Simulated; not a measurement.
Molecular dynamics of K$_{5}$Ce$_{2}$As$_{4}$O$_{16}$, charge -1

The input (input.yaml):

```yaml
accuracy: low
crystal:
  lattice:
    - [7.911435, 0.0, 0.0]
    - [0.0, 6.083716, 0.0]
    - [-0.290388, 0.0, 10.229276]
  atoms:
    - { symbol: K, position: [0.140831, 0.75, 0.410114] }
    - { symbol: K, position: [0.859169, 0.25, 0.589886] }
    - { symbol: K, position: [0.702127, 0.75, 0.084165] }
    - { symbol: K, position: [0.297873, 0.25, 0.915835] }
    - { symbol: K, position: [0.994299, 0.75, 0.804087] }
    - { symbol: Ce, position: [0.489777, 0.75, 0.712517] }
    - { symbol: Ce, position: [0.510223, 0.25, 0.287483] }
    - { symbol: As, position: [0.692496, 0.75, 0.427236] }
    - { symbol: As, position: [0.307504, 0.25, 0.572764] }
    - { symbol: As, position: [0.261612, 0.75, 0.086236] }
    - { symbol: As, position: [0.738388, 0.25, 0.913764] }
    - { symbol: O, position: [0.31822, 0.75, 0.921213] }
    - { symbol: O, position: [0.68178, 0.25, 0.078787] }
    - { symbol: O, position: [0.749912, 0.985949, 0.338308] }
    - { symbol: O, position: [0.250088, 0.014051, 0.661692] }
    - { symbol: O, position: [0.250088, 0.485949, 0.661692] }
    - { symbol: O, position: [0.749912, 0.514051, 0.338308] }
    - { symbol: O, position: [0.790958, 0.75, 0.583519] }
    - { symbol: O, position: [0.209042, 0.25, 0.416481] }
    - { symbol: O, position: [0.043553, 0.75, 0.103741] }
    - { symbol: O, position: [0.956447, 0.25, 0.896259] }
    - { symbol: O, position: [0.347882, 0.986822, 0.16218] }
    - { symbol: O, position: [0.652118, 0.013178, 0.83782] }
    - { symbol: O, position: [0.652118, 0.486822, 0.83782] }
    - { symbol: O, position: [0.347882, 0.513178, 0.16218] }
    - { symbol: O, position: [0.475092, 0.75, 0.456444] }
    - { symbol: O, position: [0.524908, 0.25, 0.543556] }
total_charge: -1
basis:
  ecutwfc: 420.0
kpoints:
  mp_grid: { grid: [1, 2, 1] }
hamiltonian:
  xc: pbe
scf:
  occupations: { method: fermi_dirac, width: 0.05 }
  lower_state_search: "off"
md:
  timestep: 1.5
  n_steps: 40
  ensemble: nvt_nose_hoover
  temperature: 700.0
  initial_velocities: maxwell_boltzmann
  seed: 653909
  nose_hoover: { tau: 200.0, chain_length: 3 }
```

Launched with:

```bash
$ dft run input.yaml --threads 1 --pin off --max-ram 3072MiB --backend cpu --events-out ev --progress --plain --runs-dir out
```

It starts from an unrelaxed structure (largest force component 1.90 eV/Å).

Output, in part (step lines):

```
md step     0: t =     0.00 fs  T =   700.0 K  F+E_penalty+E_count = -49349.54292838 eV  E_kin = 2.352532 eV  conserved = -49347.19039640 eV  (50 SCF iters)
md step     1: t =     1.50 fs  T =   705.4 K  F+E_penalty+E_count = -49349.56177575 eV  E_kin = 2.370825 eV  conserved = -49347.19095057 eV  (20 SCF iters)
md step     2: t =     3.00 fs  T =   701.7 K  F+E_penalty+E_count = -49349.54972173 eV  E_kin = 2.358237 eV  conserved = -49347.19148289 eV  (20 SCF iters)
md step     3: t =     4.50 fs  T =   686.8 K  F+E_penalty+E_count = -49349.49987673 eV  E_kin = 2.308129 eV  conserved = -49347.19174399 eV  (20 SCF iters)
md step     4: t =     6.00 fs  T =   660.1 K  F+E_penalty+E_count = -49349.41000860 eV  E_kin = 2.218542 eV  conserved = -49347.19146559 eV  (18 SCF iters)
md step     5: t =     7.50 fs  T =   623.6 K  F+E_penalty+E_count = -49349.28641067 eV  E_kin = 2.095930 eV  conserved = -49347.19049722 eV  (12 SCF iters)
md step     6: t =     9.00 fs  T =   582.3 K  F+E_penalty+E_count = -49349.14577931 eV  E_kin = 1.956868 eV  conserved = -49347.18896887 eV  (11 SCF iters)
md step     7: t =    10.50 fs  T =   543.2 K  F+E_penalty+E_count = -49349.01288438 eV  E_kin = 1.825674 eV  conserved = -49347.18734191 eV  (10 SCF iters)
md step     8: t =    12.00 fs  T =   514.0 K  F+E_penalty+E_count = -49348.91349486 eV  E_kin = 1.727511 eV  conserved = -49347.18622963 eV  (8 SCF iters)
md step     9: t =    13.50 fs  T =   499.7 K  F+E_penalty+E_count = -49348.86517371 eV  E_kin = 1.679506 eV  conserved = -49347.18607352 eV  (10 SCF iters)
md step    10: t =    15.00 fs  T =   501.2 K  F+E_penalty+E_count = -49348.87067989 eV  E_kin = 1.684390 eV  conserved = -49347.18690763 eV  (20 SCF iters)
md step    11: t =    16.50 fs  T =   514.7 K  F+E_penalty+E_count = -49348.91738005 eV  E_kin = 1.729877 eV  conserved = -49347.18839012 eV  (10 SCF iters)
md step    12: t =    18.00 fs  T =   533.6 K  F+E_penalty+E_count = -49348.98224667 eV  E_kin = 1.793431 eV  conserved = -49347.19003392 eV  (10 SCF iters)
md step    13: t =    19.50 fs  T =   550.3 K  F+E_penalty+E_count = -49349.03929324 eV  E_kin = 1.849497 eV  conserved = -49347.19140497 eV  (9 SCF iters)
md step    14: t =    21.00 fs  T =   558.3 K  F+E_penalty+E_count = -49349.06645205 eV  E_kin = 1.876302 eV  conserved = -49347.19220379 eV  (10 SCF iters)
md step    15: t =    22.50 fs  T =   553.6 K  F+E_penalty+E_count = -49349.05041550 eV  E_kin = 1.860669 eV  conserved = -49347.19228988 eV  (13 SCF iters)
md step    16: t =    24.00 fs  T =   535.7 K  F+E_penalty+E_count = -49348.98894885 eV  E_kin = 1.800327 eV  conserved = -49347.19168851 eV  (11 SCF iters)
md step    17: t =    25.50 fs  T =   506.9 K  F+E_penalty+E_count = -49348.89055142 eV  E_kin = 1.703582 eV  conserved = -49347.19058347 eV  (10 SCF iters)
md step    18: t =    27.00 fs  T =   472.1 K  F+E_penalty+E_count = -49348.77166132 eV  E_kin = 1.586573 eV  conserved = -49347.18926888 eV  (10 SCF iters)
md step    19: t =    28.50 fs  T =   437.1 K  F+E_penalty+E_count = -49348.65212806 eV  E_kin = 1.468828 eV  conserved = -49347.18806311 eV  (13 SCF iters)
md step    20: t =    30.00 fs  T =   407.2 K  F+E_penalty+E_count = -49348.55032414 eV  E_kin = 1.368486 eV  conserved = -49347.18720165 eV  (23 SCF iters)
md step    21: t =    31.50 fs  T =   386.4 K  F+E_penalty+E_count = -49348.47946385 eV  E_kin = 1.298677 eV  conserved = -49347.18677890 eV  (10 SCF iters)
md step    22: t =    33.00 fs  T =   376.7 K  F+E_penalty+E_count = -49348.44600489 eV  E_kin = 1.265901 eV  conserved = -49347.18676461 eV  (13 SCF iters)
md step    23: t =    34.50 fs  T =   378.0 K  F+E_penalty+E_count = -49348.44999853 eV  E_kin = 1.270338 eV  conserved = -49347.18705081 eV  (10 SCF iters)
md step    24: t =    36.00 fs  T =   389.0 K  F+E_penalty+E_count = -49348.48664311 eV  E_kin = 1.307330 eV  conserved = -49347.18751074 eV  (9 SCF iters)
md step    25: t =    37.50 fs  T =   407.4 K  F+E_penalty+E_count = -49348.54822019 eV  E_kin = 1.369291 eV  conserved = -49347.18803461 eV  (10 SCF iters)
md step    26: t =    39.00 fs  T =   430.7 K  F+E_penalty+E_count = -49348.62584555 eV  E_kin = 1.447430 eV  conserved = -49347.18854305 eV  (11 SCF iters)
md step    27: t =    40.50 fs  T =   456.2 K  F+E_penalty+E_count = -49348.71076165 eV  E_kin = 1.533042 eV  conserved = -49347.18899487 eV  (9 SCF iters)
md step    28: t =    42.00 fs  T =   481.5 K  F+E_penalty+E_count = -49348.79506579 eV  E_kin = 1.618231 eV  conserved = -49347.18938666 eV  (8 SCF iters)
md step    29: t =    43.50 fs  T =   504.7 K  F+E_penalty+E_count = -49348.87185018 eV  E_kin = 1.696057 eV  conserved = -49347.18974828 eV  (8 SCF iters)
md step    30: t =    45.00 fs  T =   523.8 K  F+E_penalty+E_count = -49348.93486178 eV  E_kin = 1.760211 eV  conserved = -49347.19012568 eV  (17 SCF iters)
md step    31: t =    46.50 fs  T =   537.0 K  F+E_penalty+E_count = -49348.97802169 eV  E_kin = 1.804591 eV  conserved = -49347.19052608 eV  (13 SCF iters)
md step    32: t =    48.00 fs  T =   542.6 K  F+E_penalty+E_count = -49348.99545747 eV  E_kin = 1.823381 eV  conserved = -49347.19087209 eV  (11 SCF iters)
md step    33: t =    49.50 fs  T =   539.2 K  F+E_penalty+E_count = -49348.98270651 eV  E_kin = 1.812247 eV  conserved = -49347.19100774 eV  (12 SCF iters)
md step    34: t =    51.00 fs  T =   526.8 K  F+E_penalty+E_count = -49348.93904256 eV  E_kin = 1.770606 eV  conserved = -49347.19076129 eV  (11 SCF iters)
md step    35: t =    52.50 fs  T =   507.0 K  F+E_penalty+E_count = -49348.86983096 eV  E_kin = 1.703865 eV  conserved = -49347.19006527 eV  (11 SCF iters)
md step    36: t =    54.00 fs  T =   483.2 K  F+E_penalty+E_count = -49348.78723733 eV  E_kin = 1.624040 eV  conserved = -49347.18905072 eV  (8 SCF iters)
md step    37: t =    55.50 fs  T =   460.5 K  F+E_penalty+E_count = -49348.70803543 eV  E_kin = 1.547582 eV  conserved = -49347.18803746 eV  (9 SCF iters)
md step    38: t =    57.00 fs  T =   443.5 K  F+E_penalty+E_count = -49348.64869557 eV  E_kin = 1.490598 eV  conserved = -49347.18740065 eV  (8 SCF iters)
md step    39: t =    58.50 fs  T =   435.4 K  F+E_penalty+E_count = -49348.61975201 eV  E_kin = 1.463416 eV  conserved = -49347.18737454 eV  (10 SCF iters)
md step    40: t =    60.00 fs  T =   436.6 K  F+E_penalty+E_count = -49348.62227441 eV  E_kin = 1.467168 eV  conserved = -49347.18793310 eV  (21 SCF iters)
```

All steps were run. The conserved energy stayed within 0.16 meV per atom of its start (net change 0.091 meV per atom), so the integration is sound. The mean temperature of the second half is 34 % below the set value. A run of 0.06 ps of so small a system gives no equilibrium averages. Limits of this set-up: coarse k mesh, magnetic elements without spin, low accuracy level, charged cell in a uniform background, uncorrected.

Mean squared displacements from the first frame to the last, about the centre of mass: K 0.06 Å², Ce 0.03 Å², As 0.04 Å², O 0.11 Å².

Last frame:

```xyz
27
Lattice="7.9114 0.0000 0.0000 0.0000 6.0837 0.0000 -0.2904 0.0000 10.2293" Properties=species:S:1:pos:R:3
K 1.066 4.621 4.208
K 6.646 1.601 5.822
K 5.276 4.610 1.024
K 2.093 1.620 9.560
K 7.493 4.800 8.240
Ce 3.757 4.458 7.250
Ce 3.801 1.606 2.876
As 5.300 4.571 4.327
As 2.258 1.266 5.801
As 2.078 4.724 1.049
As 5.729 1.522 9.324
O 1.976 4.709 9.526
O 5.418 1.430 0.620
O 5.485 5.935 3.479
O 1.799 -0.242 6.528
O 1.858 2.644 6.947
O 5.839 3.195 3.378
O 6.170 4.595 5.838
O 1.659 1.450 4.150
O 0.542 4.821 1.563
O 7.294 1.788 9.010
O 3.073 5.876 1.792
O 5.046 0.149 8.463
O 4.935 3.025 8.719
O 2.835 3.205 1.590
O 3.761 4.216 4.917
O 3.984 1.169 5.602
```

Time of the run: 8.1 min on 1 thread of Arm Neoverse V2, with other jobs on the host, peak memory 0.9 GiB.
